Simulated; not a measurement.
# MnCo: the effect of functional

MnCo:

```
Co Mn
1.0
     2.79535    0.00000    0.00000
     0.00000    2.79535    0.00000
     0.00000    0.00000    2.79535
Co Mn
1 1
Cartesian
  1.3977 1.3977 1.3977
  0.0000 0.0000 0.0000
```

The cell comes from a database or a generator and needn't be the stable form of this composition.

The cell isn't the ideal one: volume scaled by 0.94.

Alike in all runs:

```yaml
Program: an electronic-structure code
Task: single point
Potentials_or_basis: built-in PAW
k_mesh: 9 × 9 × 9
Occupations: fermi-dirac, width 0.05 eV
Spin: collinear spin, ferromagnetic start
Starting_moments: "[2.0, 4.0] μB"
```

```tsv
functional	cutoff	pressure (GPa)	moment (μB)
LDA	420 eV (not typed: the program's choice for these potentials)	-5.3	3.93
PBEsol	420 eV (not typed: the program's choice for these potentials)	3.4	3.96
r2SCAN	500 eV (not typed: the program's choice for these potentials)	?	?
```

Q: What does the run with functional r2SCAN give?

A: Pressure 11.4 GPa; moment 4.04 μB.

Caveats: the PAW data sets come from PBE, with cores solved anew for the run's functional, which leaves a small shift of forces and pressure; the magnetic or orbital state may not be the lowest (some runs).

Wall time of the runs with 2 atoms in the input: LDA single point, 3.3 s; PBEsol single point, 5.1 s; r2SCAN single point, 11 s. They ran on one thread of Intel Xeon at 2.3 GHz. Each time covers all that its run computed. The hosts were shared with other jobs. The program was a development build.
